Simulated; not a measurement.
**Fe (Im-3m): fixed-spin-moment curve, by script**

A script is to give a fixed-spin-moment curve; the system is Fe (Im-3m).

The COD entry's cell or inner coordinates are ideal or old and differ from later refinements, so a difference from it is no clean test against experiment.

All numbers are computed with the Python package of the program. Level of theory: DFT PBE, plane waves, norm-conserving potentials.

## (1) Starting point

The structure is cubic, space group Im-3m (No. 229). Conventional cell: a = 2.886 Å, b = 2.886 Å, c = 2.886 Å, α = 90.00°, β = 90.00°, γ = 90.00°. Fe (site symmetry m-3m) has 8 Fe at 2.50 Å as nearest neighbours.

No structure file is read: the coordinates are typed or built in the script.

## (2) The code

Contents of fe_fsm.py:

```python
import warnings

import dft as az

config = {
    "functional": "pbe",
    "smearing_width": 0.02,
}


def main() -> None:
    warnings.simplefilter("ignore", az.DeckWarning)

    crystal = (
        az.Lattice.of((-1.443, 1.443, 1.443), (1.443, -1.443, 1.443), (1.443, 1.443, -1.443))
        .atom("Fe", (0.0, 0.0, 0.0))
    )

    setup = (
        crystal.calculation()
        .kpoints(7)
        .scf(algorithm="direct_min")
        .functional(config["functional"])
        .pseudopotentials("nc")
        .occupations(az.OccupationsMethod.FERMI_DIRAC, width=config["smearing_width"])
    )
    rows = []
    for total in [0.0, 1.1, 2.1, 3.2, 4.2]:
        data = setup.spin("collinear", total=total, lock="hard").run().report
        up, down = data["spin_fermi_energies_ev"]
        rows.append((total, data["free_energy_ev"], up - down, data["absolute_magnetization_mub"]))
    reference = rows[0][1]
    rows = [(m, 1000 * (e - reference), split, size) for m, e, split, size in rows]
    for row in rows:
        print("; ".join(f"{name} = {round(v, 4) if isinstance(v, float) else v}" for name, v in zip(["total muB", "F - F(0) meV", "EF up - down eV", "absolute muB"], row)))
    best = min(rows, key=lambda row: row[1])
    print(f"lowest at {best[0]} muB per cell, {best[1]:.1f} meV against the first point")


if __name__ == "__main__":
    main()
```

## (3) The input behind the calls

The engine receives this input (first run):

```yaml
crystal:
  lattice:
    - [-1.443, 1.443, 1.443]
    - [1.443, -1.443, 1.443]
    - [1.443, 1.443, -1.443]
  atoms:
    - { symbol: Fe, position: [0.0, 0.0, 0.0] }
kpoints:
  mp_grid:
    grid: [7, 7, 7]
hamiltonian:
  xc: pbe
  pseudopotentials:
    kind: nc
magnetization:
  spin_polarized: true
  initial_magnetization: 0.0
  spin_locking:
    lock_magnetization: hard
scf:
  algorithm: direct_min
  occupations:
    method: fermi_dirac
    width: 0.02
```

## (4) The run

On the command line:

```console
$ python fe_fsm.py
```

The program printed:

```text
RunWarning: this spin-polarised run has no starting moment large enough to seed its density, and nothing else in its deck makes the two spin channels differ, so an SCF from that start keeps the magnetisation at zero until it first converges, unless a state found ahead of a linear-response series gives it moments (lr_reference_state). Behind a single point's SCF or a chain's scf step, and behind the single point that a walk or a batch makes first, from which its own SCFs then go on, or that a relaxation makes of its relaxed geometry, scf.lower_state_search: standard or full (behind the one that displaced cells, or strained cells with clamped ions and elastic.basis: reselect, set out from, [...]
total muB = 0.0; F - F(0) meV = 0.0; EF up - down eV = 0.0; absolute muB = 0.0
total muB = 1.1; F - F(0) meV = -270.8431; EF up - down eV = -0.8146; absolute muB = 1.271
total muB = 2.1; F - F(0) meV = -597.3602; EF up - down eV = -0.364; absolute muB = 2.2332
total muB = 3.2; F - F(0) meV = -190.0706; EF up - down eV = 2.4829; absolute muB = 3.2009
total muB = 4.2; F - F(0) meV = 2134.8518; EF up - down eV = 6.9444; absolute muB = 4.2
lowest at 2.1 muB per cell, -597.4 meV against the first point
```

(Warnings from the package without file and line, shortened.)

Run time: 23 s. Hardware: 1 thread of Arm Neoverse V2, shared host; peak memory 0.35 GiB.

## (5) What changed from run to run

The engine's inputs for some of the other runs:

Run 2, against run 1:

```diff
@@ -17 +17 @@
-  initial_magnetization: 0.0
+  initial_magnetization: 1.1
```

Run 4, against run 1:

```diff
@@ -17 +17 @@
-  initial_magnetization: 0.0
+  initial_magnetization: 3.2
```

Run 5, against run 1:

```diff
@@ -17 +17 @@
-  initial_magnetization: 0.0
+  initial_magnetization: 4.2
```

## (6) Run by run

The 5 runs, in the order started:

| run | total moment held (μB) | energy from run 3 (meV/atom) | moment (μB/cell) | SCF cycles | CPU time (s) |
| --- | --- | --- | --- | --- | --- |
| 1 | 0.0 | 597.36 | 0.00 | 8 | 5.8 |
| 2 | 1.1 | 326.52 | 1.10 | 7 | 4.6 |
| 3 | 2.1 | 0.00 | 2.10 | 8 | 4.8 |
| 4 | 3.2 | 407.29 | 3.20 | 6 | 3.6 |
| 5 | 4.2 | 2732.21 | 4.20 | 6 | 4 |

Energies are free energies F = E - TS of the smeared occupations. 

## (7) Results

| quantity | value |
| --- | --- |
| runs compared | 5 |
| range of energy | 2732.21 meV/atom |
| lowest point, total moment held (μB) | 2.1 |

In words: The lowest point lies at 2.1 μB a cell, 597.4 meV below the point at 0 μB; at 4.2 μB the energy is 2732 meV above the lowest. The mesh is modest for a metal, so energies can be off by several to tens of meV an atom and pressures by half a GPa or more; differences at equal mesh fare better. Of the deposited cell: the entry's cell lengths or inner coordinates differ somewhat from later room-temperature determinations. Only points where the Fermi levels of the two spins meet (minima, maxima and zero moment) are free solutions; a shallow minimum can lie between the points. 
